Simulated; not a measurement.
# MnGe (P2_13): energies of magnetic orders, part 2 of 4

Which of a few magnetic orders of MnGe (P2_13) is lowest at one geometry?

DFT PBE, scalar-relativistic, plane waves, PAW.

### Step 4. Ferromagnetic, larger cell

File input.yaml:

```yaml
crystal:
  lattice:
    - [0.0, 4.7579524158, 4.7579524158]
    - [4.7579524158, 0.0, 4.7579524158]
    - [4.7579524158, 4.7579524158, 0.0]
  atoms:
    - { symbol: Mn, position: [-0.0682378244, 0.4317621756, 0.2047134733], spin: 3.5 }
    - { symbol: Mn, position: [0.4317621756, 0.2047134733, -0.0682378244], spin: 3.5 }
    - { symbol: Mn, position: [0.2047134733, -0.0682378244, 0.4317621756], spin: 3.5 }
    - { symbol: Mn, position: [0.4317621756, 0.4317621756, 0.4317621756], spin: 3.5 }
    - { symbol: Ge, position: [0.5785582751, 0.0785582751, 0.2643251746] }
    - { symbol: Ge, position: [0.0785582751, 0.2643251746, 0.5785582751] }
    - { symbol: Ge, position: [0.2643251746, 0.5785582751, 0.0785582751] }
    - { symbol: Ge, position: [0.0785582751, 0.0785582751, 0.0785582751] }
    - { symbol: Mn, position: [0.4317621756, 0.9317621756, 0.7047134733], spin: 3.5 }
    - { symbol: Mn, position: [0.9317621756, 0.7047134733, 0.4317621756], spin: 3.5 }
    - { symbol: Mn, position: [0.7047134733, 0.4317621756, 0.9317621756], spin: 3.5 }
    - { symbol: Mn, position: [0.9317621756, 0.9317621756, 0.9317621756], spin: 3.5 }
    - { symbol: Ge, position: [1.0785582751, 0.5785582751, 0.7643251746] }
    - { symbol: Ge, position: [0.5785582751, 0.7643251746, 1.0785582751] }
    - { symbol: Ge, position: [0.7643251746, 1.0785582751, 0.5785582751] }
    - { symbol: Ge, position: [0.5785582751, 0.5785582751, 0.5785582751] }
basis:
  ecutwfc: 420
  ecutrho_ratio: 4
kpoints:
  mp_grid: { grid: [6, 6, 6] }
hamiltonian:
  xc: pbe
scf:
  occupations: { method: gaussian, width: 0.05 }
  lower_state_search: "off"
output:
  forces: true
  stress: true
  eigenvalues: true
  populations: true
magnetization:
  spin_polarized: true
```

Run with:

```console
$ dft run input.yaml --threads 4 --pin off --max-ram 10240MiB --backend cpu --events-out ev --progress --plain --runs-dir out
```

The program printed:

```text
Warning: RAYON_NUM_THREADS=4 ignored (pool sized by the plan → 4); use --threads N
Engine: dft, aarch64-unknown-linux-gnu
Pseudopotentials: kind: paw
Pseudopotential: Mn, paw, valence charge 15, recommended cutoff 420 eV (normal), Mn.paw
Pseudopotential: Ge, paw, valence charge 14, recommended cutoff 420 eV (normal), Ge.paw
Functional definition: PBE
  parameter kappa = 0.804
  parameter beta = 0.06672455060314922
  exchange = pbe_x(kappa = kappa, mu = beta*pi^2/3)
  correlation = pbe_c(beta = beta)
Crystal: 16 atoms, lattice volume = 215.422 Å³
Basis set: ecut = 420 eV, 4279 PW (Γ), exchange–correlation on 90×90×90 points (8 copies of the dense FFT grid, shifted against one another)
Bands: 156, of which v1, the nominal top of the filled ones, is band 116 counted from 1 (115 counted from 0)
Symmetry: 24 space group operations
Space group: P213 (ITA 198), of the structure as read, at distance tolerance 6.0e-5 Å
Magnetic group: BNS 198.9 (UNI 1511), of the structure as read, at distance tolerance 6.0e-5 Å
k-points: 18 of 216 (time reversal used)
Non-local potential: Mn, projectors of the file, l = 0: 3, l = 1: 2, l = 2: 3, l = 3: 1
Non-local potential: Ge, projectors of the file, l = 0: 2, l = 1: 2, l = 2: 3, l = 3: 1
PAW form: soft (Blöchl's): semilocal exchange-correlation on the pseudo side does not see the compensation charge
PAW one-centre angular grid: Mn, 590 points (default); XC on 64 Gauss nodes
PAW one-centre angular grid: Ge, 590 points (default); XC on 64 Gauss nodes
Initial density: superposition of atomic densities (chi_scale 0.1, normalization cell)
Starting moments: Σ|m| = 28 μB on 8 of 16 sites
Initial wavefunctions: pseudopotential atomic-orbital guess
Functional: x = pbe(κ = 0.804, μ = 0.2195149727645171), c = pbe(β = 0.06672455060314922)
SCF iter   1: F=—  HF=-65552.508060 eV  |F-HF|=—  |Δ(HF+E_count)|=         —  Δρ=6.73e-2 (↑3.63e-2 ↓6.73e-2)  dr2=9.16e0  dr2_m=4.40e0  M=18.426 μB ∫|m|=22.045 μB  β_m=0.30  ethr=3.10e-3  ⟨swp⟩=4.5  Hψ=16989  notcnv=0  defer=150
preconditioner: auto → Kerker (q_TF=auto, 2.762 Å⁻¹)  [metal: Δε(μ)=0.025 eV  Ē_g=17.269 eV  σ=0.050 eV  W_gap=0.27  n_scr=64 (ndim 8)  ℏωp=32.8 eV  f_vac=0.000  D(μ)=6.78/eV (n_scr^D=58)]
spin=Collinear: Kerker preconditioning applied to the charge; magnetization (m = ρ↑ − ρ↓) channel mixes plain (no charge-response kernel on spin).
SCF iter   2: F=—  HF=-65551.616349 eV  |F-HF|=—  |Δ(HF+E_count)|=   8.92e-1  Δρ=5.10e-2 (↑5.02e-2 ↓5.10e-2)  dr2=2.62e0  dr2_m=4.64e0  M=18.329 μB ∫|m|=22.202 μB  β_m=0.30  ethr=3.10e-3  ⟨swp⟩=2.0  Hψ=7064  notcnv=0  defer=837
Mixer restart at iter 2: flushing history
spin-set hold released at iteration 2 (the charge has settled, or the pull on large starting moments outlasts its swing): the magnetisation degrees of freedom join the quasi-Newton model from the next iteration; the mixer history was flushed
SCF iter   3: F=—  HF=-65551.894270 eV  |F-HF|=—  |Δ(HF+E_count)|=   2.78e-1  Δρ=3.99e-2 (↑3.99e-2 ↓3.90e-2)  dr2=1.64e0  dr2_m=2.81e0  M=17.971 μB ∫|m|=21.779 μB  β_m=0.62  ethr=1.13e-3  ⟨swp⟩=2.0  Hψ=5298  notcnv=0  defer=837
SCF iter   4: F=—  HF=-65552.297797 eV  |F-HF|=—  |Δ(HF+E_count)|=   4.04e-1  Δρ=7.86e-3 (↑6.26e-3 ↓7.86e-3)  dr2=7.06e-2  dr2_m=8.82e-2  M=16.301 μB ∫|m|=19.831 μB  β_m=0.68  ethr=7.09e-4  ⟨swp⟩=2.7  Hψ=8320  notcnv=0  defer=837
SCF iter   5: F=—  HF=-65552.317071 eV  |F-HF|=—  |Δ(HF+E_count)|=   1.93e-2  Δρ=4.75e-3 (↑4.75e-3 ↓1.35e-3)  dr2=5.37e-2  dr2_m=9.58e-3  M=16.030 μB ∫|m|=19.328 μB  β_m=0.73  ethr=3.04e-5  ⟨swp⟩=2.0  Hψ=8752  notcnv=0  defer=846
SCF iter   6: F=—  HF=-65552.316987 eV  |F-HF|=—  |Δ(HF+E_count)|=   8.40e-5  Δρ=1.13e-3 (↑1.13e-3 ↓1.13e-3)  dr2=3.74e-3  dr2_m=9.82e-4  M=16.000 μB ∫|m|=19.196 μB  β_m=0.76  ethr=2.32e-5  ⟨swp⟩=2.0  Hψ=6543  notcnv=0  defer=846
SCF iter   7: F=—  HF=-65552.318635 eV  |F-HF|=—  |Δ(HF+E_count)|=   1.65e-3  Δρ=4.84e-4 (↑2.86e-4 ↓4.84e-4)  dr2=4.49e-4  dr2_m=1.41e-4  M=15.998 μB ∫|m|=19.140 μB  β_m=0.75  ethr=1.61e-6  ⟨swp⟩=2.0  Hψ=8936  notcnv=0  defer=845
SCF iter   8: F=—  HF=-65552.318719 eV  |F-HF|=—  |Δ(HF+E_count)|=   8.41e-5  Δρ=2.72e-4 (↑1.49e-4 ↓2.72e-4)  dr2=2.85e-4  dr2_m=1.43e-5  M=15.993 μB ∫|m|=19.114 μB  β_m=0.86  ethr=1.94e-7  ⟨swp⟩=2.0  Hψ=7757  notcnv=0  defer=845
SCF iter   9: F=—  HF=-65552.318680 eV  |F-HF|=—  |Δ(HF+E_count)|=   3.93e-5  Δρ=4.66e-5 (↑3.79e-5 ↓4.66e-5)  dr2=1.21e-5  dr2_m=1.75e-7  M=15.988 μB ∫|m|=19.098 μB  β_m=0.87  ethr=1.23e-7  ⟨swp⟩=2.8  Hψ=8016  notcnv=0  defer=845
SCF iter  10: F=—  HF=-65552.318516 eV  |F-HF|=—  |Δ(HF+E_count)|=   1.64e-4  Δρ=3.49e-5 (↑3.49e-5 ↓2.83e-5)  dr2=7.91e-6  dr2_m=4.28e-8  M=15.988 μB ∫|m|=19.099 μB  β_m=0.94  ethr=5.23e-9  ⟨swp⟩=2.3  Hψ=8623  notcnv=0  defer=845
SCF iter  11: F=-65552.318515 eV  HF=-65552.318515 eV  |F-HF|=2.77e-8  |Δ(HF+E_count)|=   9.27e-7  Δρ=3.39e-6 (↑3.39e-6 ↓2.08e-6)  dr2=2.79e-8  dr2_m=7.61e-9  M=15.988 μB ∫|m|=19.099 μB  ethr=4.31e-11  ⟨swp⟩=8.5  Hψ=28168  notcnv=0
SCF 1 converged in 11 iterations: F = -65552.318515 eV  dr2 = 2.79e-8
SCF converged after 11 iterations
Magnetization: 15.9882 μB (123.9941 up, 108.0059 down)
Absolute magnetization: 19.0883 μB (∫|ρ↑−ρ↓|, with the PAW one-centre terms)
Spin contamination: 0.5642 ħ² per cell (⟨S²⟩ above its minimum at these occupations)
Per-site moments (μB) at R_I (Å): [(2.1003682846270655, 0.9980428473828181), (2.100368284627067, 0.9980428473828181), (2.1003682846270637, 0.9980428473828181), (2.100368284627065, 0.9980428473828183), (-0.09902601593769117, 0.9980428473828176), (-0.09902601593768967, 0.9980428473828176), (-0.0990260159376904, 0.9980428473828176), (-0.09902601593769039, 0.9980428473828176), (2.100368284627066, 0.9980428473828176), (2.1003682846270664, 0.9980428473828176), (2.100368284627064, 0.9980428473828176), (2.1003682846270637, 0.9980428473828176), (-0.09902601593769104, 0.9980428473828181), (-0.09902601593769, 0.9980428473828181), (-0.09902601593769016, 0.9980428473828181), (-0.09902601593769053, 0.9980428473828183)]
Free energy (F): -65552.318515 eV
Harris-Foulkes:  -65552.318515 eV  (|F-HF|=2.77e-8)
Internal energy: -65552.311638 eV  (E = F + TS)
E sigma→0 (E₀):  -65552.315076 eV
Entropy (-TS):   -0.006877 eV (-0.430 meV/atom)
Fermi energy:    16.136994 eV
--- Per-component energies (eV) ---
  E_band       = -2080.196056
  E_kinetic    = 3366.429102
  E_local      = -29594.156184  (includes V_loc(G=0)·N_el)
  E_nonlocal   = 5292.540728
  E_hartree    = 12737.251132
  E_xc         = -1527.405578
  E_vxc        = -1699.884116  (∫ρ·V_xc dr)
  E_paw        = -26574.738947  (= ΣΔE_a)
  E_vpaw       = -4919.631561  (= ΣTr[D̂ρ^β])
  E_aug_tail   = 0.002540  (compensation charges beyond the density's cutoff)
  E_ewald      = -29252.234431
  E_smearing   = -0.006877  (= −TS)
  E_closure    = 0.000000  (closes the sum)
  Σ components = -65552.318515   (vs F -65552.318515, Δ=0.00e0)
--- Forces (eV/Å), atoms counted from 1 ---
  atom   1  Mn     0.00037305     0.00037305    -0.00037305
  atom   2  Mn     0.00037305    -0.00037305     0.00037305
  atom   3  Mn    -0.00037305     0.00037305     0.00037305
  atom   4  Mn    -0.00037305    -0.00037305    -0.00037305
  atom   5  Ge     0.00654062     0.00654062    -0.00654062
  atom   6  Ge     0.00654062    -0.00654062     0.00654062
  atom   7  Ge    -0.00654062     0.00654062     0.00654062
  atom   8  Ge    -0.00654062    -0.00654062    -0.00654062
  atom   9  Mn     0.00037305     0.00037305    -0.00037305
  atom  10  Mn     0.00037305    -0.00037305     0.00037305
  atom  11  Mn    -0.00037305     0.00037305     0.00037305
  atom  12  Mn    -0.00037305    -0.00037305    -0.00037305
  atom  13  Ge     0.00654062     0.00654062    -0.00654062
  atom  14  Ge     0.00654062    -0.00654062     0.00654062
  atom  15  Ge    -0.00654062     0.00654062     0.00654062
  atom  16  Ge    -0.00654062    -0.00654062    -0.00654062
  max |Σ_I F_I| component: 5.38e-17 eV/Å
--- Stress (GPa, compression-positive) ---
       -0.056387      -0.000000      -0.000000
       -0.000000      -0.056387       0.000000
       -0.000000      -0.000000      -0.056387
  P = ⅓ Tr σ = -0.0564 GPa (-0.564 kbar)
--- Band table (eV; the first three rows and the last of 36) ---
  k-point 0 ↑: bands = ["-63.9097", "-63.9001", "-63.9001", "-63.9001", "-63.9001", "-63.8968", "-63.8968", "-63.8968", "-32.7284", "-32.7284", "-32.7284", "-32.7233", "-32.7233", "-32.7233", "-32.7233", "-32.6813", "-32.6792", "-32.6792", "-32.6792", "-32.6674", "-32.6674", "-32.6674", "-32.6674", "-32.6381", "-32.6381", "-32.6207", "-32.6207", "-32.6207", "-32.6204", "-32.6204", "-32.6204", "-32.6204", "-8.3424", "-8.3424", "-8.3424", "-8.3232", "-8.3232", "-8.3232", "-8.3232", "-8.3218", "-8.3218", "-8.3218", "-8.3218", "-8.3125", "-8.3125", "-8.3125", "-8.2953", "-8.2953", "-8.2953", "-8.2763", "-8.2763", "-8.2743", "-8.2678", "-8.2678", "-8.2678", "-8.2678", "-8.2600", "-8.2600", "-8.2600", "-8.2600", "-8.2535", "-8.2535", "-8.2535", "-8.2423", "-8.2423", "-8.2331", "-8.2331", "-8.2331", "-8.2331", "-8.2306", "-8.2306", "-8.2306", "3.2825", "6.7788", "6.7788", "6.7788", "6.7788", "7.8520", "7.8520", "7.8520", "10.1521", "10.1521", "10.1521", "10.1521", "11.4170", "11.4170", "11.4170", "12.6872", "12.6872", "12.6872", "13.0492", "13.4049", "13.4049", "13.4521", "13.4521", "13.4521", "13.4521", "13.4548", "13.4548", "13.4548", "13.4548", "13.6034", "13.6034", "13.6034", "14.2216", "14.2216", "14.2216", "14.8990", "14.8990", "14.8990", "14.8990", "15.0295", "15.0295", "15.0295", "15.0295", "15.3236", "15.3236", "15.3244", "15.3244", "15.3244", "15.9442", "15.9442", "15.9442", "15.9442", "15.9840", "15.9840", "15.9840", "17.8667", "17.8667", "17.8667", "19.0428", "19.0428", "19.6413", "19.6413", "19.6413", "20.2237", "20.2237", "20.2237", "20.2237", "20.9961", "21.4318", "21.4318", "21.4318", "21.4318", "22.5367", "22.5367", "22.5367", "24.0530", "24.2807", "24.2807", "24.2807", "24.2807", "24.7512", "24.7512", "24.7512", "25.7400"]
[... 3 lines left out ...]
--- Löwdin populations: 16 sites ---
  site symbol       q [e]    m [muB]
     0     Mn     14.5244     2.2557
     1     Mn     14.5244     2.2557
     2     Mn     14.5244     2.2557
     3     Mn     14.5244     2.2557
     4     Ge     14.3078    -0.2406
     5     Ge     14.3078    -0.2406
     6     Ge     14.3078    -0.2406
     7     Ge     14.3078    -0.2406
     8     Mn     14.5244     2.2557
     9     Mn     14.5244     2.2557
    10     Mn     14.5244     2.2557
    11     Mn     14.5244     2.2557
    12     Ge     14.3078    -0.2406
    13     Ge     14.3078    -0.2406
    14     Ge     14.3078    -0.2406
    15     Ge     14.3078    -0.2406
  spilling = 0.005786 (of n_electrons = 232.000000)
```

Run time: 52 s. Hardware: 4 threads of Arm Neoverse V2, shared host; peak memory 1.5 GiB.

This gives: volume 13.464 Å³/atom, pressure -0.06 GPa, a metal on this mesh, moments in the atoms' spheres Mn 2.10; Ge -0.10 μB.

(Part 2 of 4 ends here.)
